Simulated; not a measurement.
# CH3ClOZn: single points with varied inputs

Aim: run CH3ClOZn under a spread of inputs, and see what each costs and gives.

The runs use an electronic-structure code, Gaussian basis; the settings change from run to run.

## Step 1: The relaxed structure

An earlier PBE0-D4 in a triple-zeta def2 set relaxation fixed the geometry.

SMILES `[OH][Zn][CH2]Cl`, 7 atoms, charge 0, spin multiplicity 1.

Atoms are counted from 1 here; the program's logs count them from 0.

Bond lengths: O1–Zn2 1.773 Å, O1–H5 0.958 Å, Zn2–C3 1.932 Å, C3–Cl4 1.798 Å, C3–H6 1.089 Å, C3–H7 1.089 Å. Angles: Zn2–O1–H5 116.7°, O1–Zn2–C3 177.5°, Zn2–C3–Cl4 107.9°, Zn2–C3–H6 113.2°, Zn2–C3–H7 113.2°, Cl4–C3–H6 106.9°, Cl4–C3–H7 106.9°, H6–C3–H7 108.4°.

As a file:

```mol
CH3ClOZn
  3D, bonds by distance, orders not assigned

  7  6  0  0  0  0  0  0  0  0999 V2000
   -0.9532    2.1412   -0.9253 O   0  0
   -0.1849    0.6991   -0.2374 Zn  0  0
    0.7247   -0.8275    0.5212 C   0  0
   -0.2945   -2.2797    0.2310 Cl  0  0
   -1.8498    2.0396   -1.2479 H   0  0
    1.6917   -1.0225    0.0601 H   0  0
    0.8659   -0.7502    1.5983 H   0  0
  1  2  8  0
  2  3  8  0
  3  4  8  0
  1  5  8  0
  3  6  8  0
  3  7  8  0
M  END
```

## Step 2: SVWN5/STO-3G

Set apart from the defaults: charge -1, multiplicity 2, the search for lower states set to off.

The input, in.yaml:

```yaml
crystal:
  periodic: [false, false, false]
  atoms:
    - {symbol: O, position_ang: [-0.953177, 2.141247, -0.925310]}
    - {symbol: Zn, position_ang: [-0.184904, 0.699131, -0.237437]}
    - {symbol: C, position_ang: [0.724720, -0.827527, 0.521235]}
    - {symbol: Cl, position_ang: [-0.294550, -2.279722, 0.231017]}
    - {symbol: H, position_ang: [-1.849766, 2.039583, -1.247865]}
    - {symbol: H, position_ang: [1.691744, -1.022463, 0.060075]}
    - {symbol: H, position_ang: [0.865943, -0.750249, 1.598296]}
basis:
  gaussian: {orbitals: STO-3G}
total_charge: -1
magnetization: {spin_polarized: true, initial_magnetization: 1}
hamiltonian: {xc: {name: SVWN5}}
scf: {lower_state_search: off}
output: {forces: true}
```

Started as:

```
$ dft run in.yaml --threads 2 --pin off --events-out ev --progress --plain --max-ram 4352MiB
```

The log of the run, shortened:

```text
Functional definition: SVWN5
  name "SVWN5"
  cite "Dirac, Proc. Camb. Phil. Soc. 26, 376 (1930) doi:10.1017/S0305004100016108"
  cite "Slater, Phys. Rev. 81, 385 (1951) doi:10.1103/PhysRev.81.385"
  cite "Vosko, Wilk & Nusair, Can. J. Phys. 58, 1200 (1980) doi:10.1139/p80-159"
[...]
440 factors; integrals over basis functions are off by at most 4.0e-4 eV
[...]
mean field -63177.99162303 eV, -2321.7483685654 hartree, gradient 3.2e-6 eV, S^2 1.301607; 0 other end points of the search recorded, 0 dependent functions left out
[...]
reference -63177.99164296 eV, -2321.7483692981 hartree; 33, 32 occupied and 7, 8 virtual orbitals, 440 factors
Total energy: -63177.99164296 eV, -2321.7483692981 hartree
Atom 0 at    -0.953177     2.141247    -0.925310 Å, force     6.334248    -2.441265     3.192864 eV/Å
Atom 1 at    -0.184904     0.699131    -0.237437 Å, force     0.512659     1.157643     0.029662 eV/Å
Atom 2 at     0.724720    -0.827527     0.521235 Å, force    -1.368309     8.066606    -2.136996 eV/Å
Atom 3 at    -0.294550    -2.279722     0.231017 Å, force    -2.094298    -4.981064    -0.257163 eV/Å
Atom 4 at    -1.849766     2.039583    -1.247865 Å, force    -4.047214    -1.245707    -1.285097 eV/Å
Atom 5 at     1.691744    -1.022463     0.060075 Å, force     0.573144    -0.397666    -0.245112 eV/Å
Atom 6 at     0.865943    -0.750249     1.598296 Å, force     0.089770    -0.158547     0.701841 eV/Å
Dipole moment:    -0.103359     0.121436    -0.036483 e Å
Checks for a lower state left out: stability, starts, cluster_reference, orbital_swaps, neighbouring_geometries, increment
```

It took 2.3 s on 2 threads of Arm Neoverse V2, shared host.

Largest force 8.456 eV/Å, ⟨S²⟩ 1.302. The spin excess of 0.55 shows a contaminated determinant.

## Step 3: r2SCAN0/6-31G

Options: D3(BJ) dispersion.

in.yaml, as its differences from that of step 2:

```diff
@@ -11,7 +11,3 @@
 basis:
-  gaussian: {orbitals: STO-3G}
-total_charge: -1
-magnetization: {spin_polarized: true, initial_magnetization: 1}
-hamiltonian: {xc: {name: SVWN5}}
-scf: {lower_state_search: off}
-output: {forces: true}
+  gaussian: {orbitals: 6-31G}
+hamiltonian: {xc: {name: r2SCAN0}, dispersion: d3bj}
```

The command is unchanged.

The log of the run, shortened:

```text
Warning: the engine holds no damping parameters fitted to this dispersion correction and functional, so the run takes those fitted to r2scan0 beside the three-body term, which d3bj leaves out (hamiltonian.dispersion, under Limitations)
Functional definition: r2SCAN0
  name "r2SCAN0"
  cite "Bursch, Neugebauer, Ehlert & Grimme, J. Chem. Phys. 156, 134105 (2022) doi:10.1063/5.0086040"
  cite "Furness, Kaplan, Ning, Perdew & Sun, J. Phys. Chem. Lett. 11, 8208 (2020) doi:10.1021/acs.jpclett.0c02405"
  cite "Furness, Kaplan, Ning, Perdew & Sun, J. Phys. Chem. Lett. 11, 9248 (2020) doi:10.1021/acs.jpclett.0c03077"
  parent r2scan
[...]
729 factors; integrals over basis functions are off by at most 3.7e-4 eV
[...]
mean field -64060.60918472 eV, -2354.1839656981 hartree, gradient 6.7e-6 eV, S^2 0.000000; 0 other end points of the search recorded, 0 dependent functions left out
reference -64060.60919584 eV, -2354.1839661068 hartree; 32, 32 occupied and 34, 34 virtual orbitals, 729 factors
Total energy: -64060.65068474 eV, -2354.1854907957 hartree
```

Run time: 2.9 s. Hardware: 2 threads of Arm Neoverse V2, shared host.

## Step 4: RPBE/aug-pcseg-2

Set apart from the defaults: D3(BJ) with three-body dispersion, the search for lower states set to full.

in.yaml, as its differences from that of step 3:

```diff
@@ -11,3 +11,4 @@
 basis:
-  gaussian: {orbitals: 6-31G}
-hamiltonian: {xc: {name: r2SCAN0}, dispersion: d3bj}
+  gaussian: {orbitals: aug-pcseg-2}
+hamiltonian: {xc: {name: RPBE}, dispersion: d3bjatm}
+scf: {lower_state_search: full}
```

The command is unchanged.

The log of the run:

```text
Functional definition: RPBE
  name "RPBE"
  cite "Hammer, Hansen & Nørskov, Phys. Rev. B 59, 7413 (1999) doi:10.1103/PhysRevB.59.7413"
  cite "Perdew, Burke & Ernzerhof, Phys. Rev. Lett. 77, 3865 (1996) doi:10.1103/PhysRevLett.77.3865"
  parameter kappa = 0.804
  parameter beta = 0.06672455060314922
  exchange = rpbe_x(kappa = kappa, mu = beta*pi^2/3)
  correlation = pbe_c(beta = beta)
1408 factors; their error is unknown
mean field evaluation 1: about -64056.9871 eV, gradient 1.1e2 eV
mean field evaluation 2: about -63930.1523 eV, gradient 2.5e2 eV
mean field evaluation 4: about -64074.8833 eV, gradient 2.8e1 eV
mean field evaluation 8: about -64076.1880 eV, gradient 3.2e-1 eV
mean field evaluation 16: about -64076.1536 eV, gradient 2.9e-4 eV
mean field evaluation 32: about -64076.1897 eV, gradient 1.4e-1 eV
mean field -64076.15362204 eV, -2354.7552132330 hartree, gradient 4.1e-5 eV, S^2 0.000000; 2 other end points of the search recorded, 0 dependent functions left out
reference -64076.15368675 eV, -2354.7552156112 hartree; 32, 32 occupied and 260, 260 virtual orbitals, 1408 factors
Total energy: -64076.98702214 eV, -2354.7858401219 hartree
```

It took 13 s on 2 threads of Arm Neoverse V2, shared host; peak memory 0.48 GiB.

## Step 5: wB97X-V/STO-3G

Set apart from the defaults: a grid of angular degree 47, finite nuclei, relativity set to scalar.

in.yaml, as its differences from that of step 4:

```diff
@@ -11,4 +11,3 @@
 basis:
-  gaussian: {orbitals: aug-pcseg-2}
-hamiltonian: {xc: {name: RPBE}, dispersion: d3bjatm}
-scf: {lower_state_search: full}
+  gaussian: {orbitals: STO-3G, final_grid: {core_spheres: 20, valence_spheres: 16, degree: 47}, nuclear_model: gaussian}
+hamiltonian: {xc: {name: wB97X-V}, pseudopotentials: {relativity: scalar}}
```

Launched as before.

The log of the run, shortened:

```text
Functional definition: wB97X-V
  name "wB97X-V"
  cite "Mardirossian & Head-Gordon, Phys. Chem. Chem. Phys. 16, 9904 (2014) doi:10.1039/C3CP54374A"
  cite "Becke, J. Chem. Phys. 107, 8554 (1997) doi:10.1063/1.475007"
  cite "Vydrov & Van Voorhis, J. Chem. Phys. 133, 244103 (2010) doi:10.1063/1.3521275"
[...]
      + integral(e_c_pw_opposite_spin*poly(b97_u_opposite, cos0, cos1)) + vv10(b, c)
440 factors; integrals over basis functions are off by at most 4.0e-4 eV
148 factors; integrals over basis functions are off by at most 4.1e-6 eV
[...]
mean field -63707.90838841 eV, -2341.2224505027 hartree, gradient 7.3e-6 eV, S^2 0.000000; 4 other end points of the search recorded, 0 dependent functions left out
reference -63707.90838737 eV, -2341.2224504646 hartree; 32, 32 occupied and 8, 8 virtual orbitals, 440 factors
Total energy: -63707.90838737 eV, -2341.2224504646 hartree
Relativity: scalar
```

Run time: 42 s. Hardware: 2 threads of Arm Neoverse V2, shared host.

## Step 6: LC-wPBE/cc-pVDZ

This run has coordinates scaled by 1.05, a grid of angular degree 11.

The input, in.yaml:

```yaml
crystal:
  periodic: [false, false, false]
  atoms:
    - {symbol: O, position_ang: [-1.000836, 2.248310, -0.971576]}
    - {symbol: Zn, position_ang: [-0.194149, 0.734088, -0.249308]}
    - {symbol: C, position_ang: [0.760956, -0.868903, 0.547297]}
    - {symbol: Cl, position_ang: [-0.309277, -2.393708, 0.242568]}
    - {symbol: H, position_ang: [-1.942255, 2.141562, -1.310259]}
    - {symbol: H, position_ang: [1.776331, -1.073587, 0.063078]}
    - {symbol: H, position_ang: [0.909241, -0.787761, 1.678211]}
basis:
  gaussian: {orbitals: cc-pVDZ, final_grid: {core_spheres: 5, valence_spheres: 4, degree: 11}}
hamiltonian: {xc: {name: LC-wPBE}}
output: {forces: true}
```

The command is unchanged.

The log of the run, shortened:

```text
Functional definition: LC-wPBE
  name "LC-wPBE"
  cite "Vydrov & Scuseria, J. Chem. Phys. 125, 234109 (2006) doi:10.1063/1.2409292"
  cite "Heyd & Scuseria, J. Chem. Phys. 120, 7274 (2004) doi:10.1063/1.1668634"
  cite "Ernzerhof & Perdew, J. Chem. Phys. 109, 3313 (1998) doi:10.1063/1.476928"
  cite "Perdew, Burke & Ernzerhof, Phys. Rev. Lett. 77, 3865 (1996) doi:10.1103/PhysRevLett.77.3865"
  parent pbe
[...]
1245 factors; their error is unknown
288 factors; integrals over basis functions are off by at most 1.2e-4 eV
[...]
mean field -64065.11974835 eV, -2354.3497258542 hartree, gradient 5.8e-6 eV, S^2 0.000000; 0 other end points of the search recorded, 0 dependent functions left out
[...]
reference -64065.11974836 eV, -2354.3497258545 hartree; 32, 32 occupied and 72, 72 virtual orbitals, 1245 factors
Total energy: -64065.11974836 eV, -2354.3497258545 hartree
Atom 0 at    -1.000836     2.248310    -0.971576 Å, force    -0.770493    -1.673698     0.127928 eV/Å
Atom 1 at    -0.194149     0.734088    -0.249308 Å, force    -0.379028     0.450332    -0.284807 eV/Å
Atom 2 at     0.760956    -0.868903     0.547297 Å, force    -0.095201     0.017742    -0.047551 eV/Å
Atom 3 at    -0.309277    -2.393708     0.242568 Å, force     1.023994     1.398962     0.293858 eV/Å
Atom 4 at    -1.942255     2.141562    -1.310259 Å, force     1.819434    -0.029824     0.737014 eV/Å
Atom 5 at     1.776331    -1.073587     0.063078 Å, force    -1.341217     0.095102     0.601361 eV/Å
Atom 6 at     0.909241    -0.787761     1.678211 Å, force    -0.257488    -0.258616    -1.427803 eV/Å
Dipole moment:     0.084874     0.100576     0.078537 e Å
```

It took 1.6 s on 2 threads of Arm Neoverse V2, shared host.

Largest force 1.963 eV/Å, dipole 0.74 D.

## Step 7: r2SCANh/def2-mTZVPP

Set apart from the defaults: D3(BJ) dispersion, the search for lower states set to full.

The input, in.yaml:

```yaml
crystal:
  periodic: [false, false, false]
  atoms:
    - {symbol: O, position_ang: [-0.953177, 2.141247, -0.925310]}
    - {symbol: Zn, position_ang: [-0.184904, 0.699131, -0.237437]}
    - {symbol: C, position_ang: [0.724720, -0.827527, 0.521235]}
    - {symbol: Cl, position_ang: [-0.294550, -2.279722, 0.231017]}
    - {symbol: H, position_ang: [-1.849766, 2.039583, -1.247865]}
    - {symbol: H, position_ang: [1.691744, -1.022463, 0.060075]}
    - {symbol: H, position_ang: [0.865943, -0.750249, 1.598296]}
basis:
  gaussian: {orbitals: def2-mTZVPP}
hamiltonian: {xc: {name: r2SCANh}, dispersion: d3bj}
scf: {lower_state_search: full}
```

The command is unchanged.

The log of the run, shortened:

```text
Warning: the engine holds no damping parameters fitted to this dispersion correction and functional, so the run takes those fitted to r2scanh beside the three-body term, which d3bj leaves out (hamiltonian.dispersion, under Limitations)
Functional definition: r2SCANh
  name "r2SCANh"
  cite "Bursch, Neugebauer, Ehlert & Grimme, J. Chem. Phys. 156, 134105 (2022) doi:10.1063/5.0086040"
  cite "Furness, Kaplan, Ning, Perdew & Sun, J. Phys. Chem. Lett. 11, 8208 (2020) doi:10.1021/acs.jpclett.0c02405"
  cite "Furness, Kaplan, Ning, Perdew & Sun, J. Phys. Chem. Lett. 11, 9248 (2020) doi:10.1021/acs.jpclett.0c03077"
  parent r2scan
[...]
1176 factors; their error is unknown
[...]
mean field -64073.65612510 eV, -2354.6634319133 hartree, gradient 5.6e-5 eV, S^2 0.000000; 2 other end points of the search recorded, 0 dependent functions left out
reference -64073.65613499 eV, -2354.6634322769 hartree; 32, 32 occupied and 86, 86 virtual orbitals, 1176 factors
Total energy: -64073.69348910 eV, -2354.6648050150 hartree
```

It took 8.5 s on 2 threads of Arm Neoverse V2, shared host.

## Step 8: B97/cc-pVTZ-DK

in.yaml, as its differences from that of step 7:

```diff
@@ -11,4 +11,3 @@
 basis:
-  gaussian: {orbitals: def2-mTZVPP}
-hamiltonian: {xc: {name: r2SCANh}, dispersion: d3bj}
-scf: {lower_state_search: full}
+  gaussian: {orbitals: cc-pVTZ-DK}
+hamiltonian: {xc: {name: B97}}
```

Same command.

The log of the run, shortened:

```text
Functional definition: B97
  name "B97"
  cite "Becke, J. Chem. Phys. 107, 8554 (1997) doi:10.1063/1.475007"
[...]
      + integral(e_c_pw_opposite_spin*poly(b97_u_opposite, cos0, cos1, cos2))
1392 factors; their error is unknown
[...]
mean field -64562.63594889 eV, -2372.6331089953 hartree, gradient 4.0e-5 eV, S^2 0.000000; 0 other end points of the search recorded, 0 dependent functions left out
reference -64562.63597853 eV, -2372.6331100847 hartree; 32, 32 occupied and 172, 172 virtual orbitals, 1392 factors
Total energy: -64562.63597853 eV, -2372.6331100847 hartree
Relativity: scalar
```

Run time: 9 s. Hardware: 2 threads of Arm Neoverse V2, shared host.

## Step 9: All runs side by side

| level | charge | multiplicity | geometry | functions | energy (eV) | time |
| --- | --- | --- | --- | --- | --- | --- |
| SVWN5/STO-3G | -1 | 2 | relaxed | 40 | -63177.992 | 2.3 s |
| r2SCAN0/6-31G | 0 | 1 | relaxed | 66 | -64060.651 | 2.9 s |
| RPBE/aug-pcseg-2 | 0 | 1 | relaxed | 292 | -64076.987 | 13 s |
| wB97X-V/STO-3G | 0 | 1 | relaxed | 40 | -63707.908 | 42 s |
| LC-wPBE/cc-pVDZ | 0 | 1 | scaled | 104 | -64065.120 | 1.6 s |
| r2SCANh/def2-mTZVPP | 0 | 1 | relaxed | 118 | -64073.693 | 8.5 s |
| B97/cc-pVTZ-DK | 0 | 1 | relaxed | 204 | -64562.636 | 9 s |

## Step 10: What came out

| quantity | value |
| --- | --- |
| runs | 7 |
| quickest | LC-wPBE/cc-pVDZ, 1.6 s |
| slowest | wB97X-V/STO-3G, 42 s |
| spread of total energies, same state and geometry | 854.7 eV |

wB97X-V/STO-3G took 25 times as long as LC-wPBE/cc-pVDZ. The jobs differ in tasks and options as well as level. The totals spread over 855 eV; they can't be compared across methods or bases. Some of these runs are scalar-relativistic and others not, which shifts the totals of all-electron atoms past neon by eV; core potentials, where a basis has them, take the core out of the total altogether.
